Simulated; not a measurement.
SrAsO3:

```xyz
5
Lattice="3.9749 0.0000 0.0000 0.0000 3.9749 0.0000 0.0000 0.0000 3.9749" Properties=species:S:1:pos:R:3 pbc="T T T"
Sr    0.0000    0.0000    0.0000
As    1.9874    1.9874    1.9874
O     0.0000    1.9874    1.9874
O     1.9874    0.0000    1.9874
O     1.9874    1.9874    0.0000
```

The cell comes from a database or a generator and needn't be the stable form of this composition.

- Program: an electronic-structure code
- Task: single point
- Functional: PBE
- Potentials or basis: built-in PAW
- Cutoff: 420 eV (not typed: the program's choice for these potentials)
- k mesh: 7 × 7 × 7
- Occupations: fermi-dirac, width 0.05 eV
- Spin: no spin polarisation

On this cell: pressure -0.3 GPa; largest force zero by symmetry; band gap on the k mesh none (metal or under the smearing width).

The same run follows on a disturbed copy (atoms moved at random, drawn with an rms of 0.05 Å):

```
Sr As O
1.0
     3.97488    0.00000    0.00000
     0.00000    3.97488    0.00000
     0.00000    0.00000    3.97488
Sr As O
1 1 3
Direct
  0.01400 0.00786 0.01294
  0.49389 0.50122 0.49599
  0.99021 0.49412 0.49199
  0.50474 0.00097 0.48794
  0.50856 0.49485 0.98926
```

What changes?

The energy (extrapolated to zero smearing) moves by +7.1 meV/atom; pressure 0.0 GPa; largest force 0.473 eV/Å; band gap on the k mesh none (metal or under the smearing width).

Forces on the atoms (eV/Å):
```
Sr  -0.250 -0.072 -0.202
As   0.384  0.028  0.275
O    0.387  0.108 -0.023
O   -0.236 -0.161  0.028
O   -0.285  0.096 -0.078
```

Stress tensor (GPa, compression positive):
```
-0.19  0.10  0.10
 0.10 -0.03  0.17
 0.10  0.17  0.15
```

Caveats: an odd number of electrons without spin polarisation forces a metal; a magnetic or distorted state may lie lower.

Of two timed runs behind this (PBE single point; inputs of 5 atoms), the shorter took 3.1 s of wall time and the longer 39 s, on 2 threads of Intel Xeon at 2.5 GHz (Skylake/Cascade Lake). Launch command: `dft run input.yaml --threads 2 --pin off --max-ram 5120MiB --backend cpu --events-out ev --progress --plain --runs-dir out`. The hosts were shared, and the program was a development build.
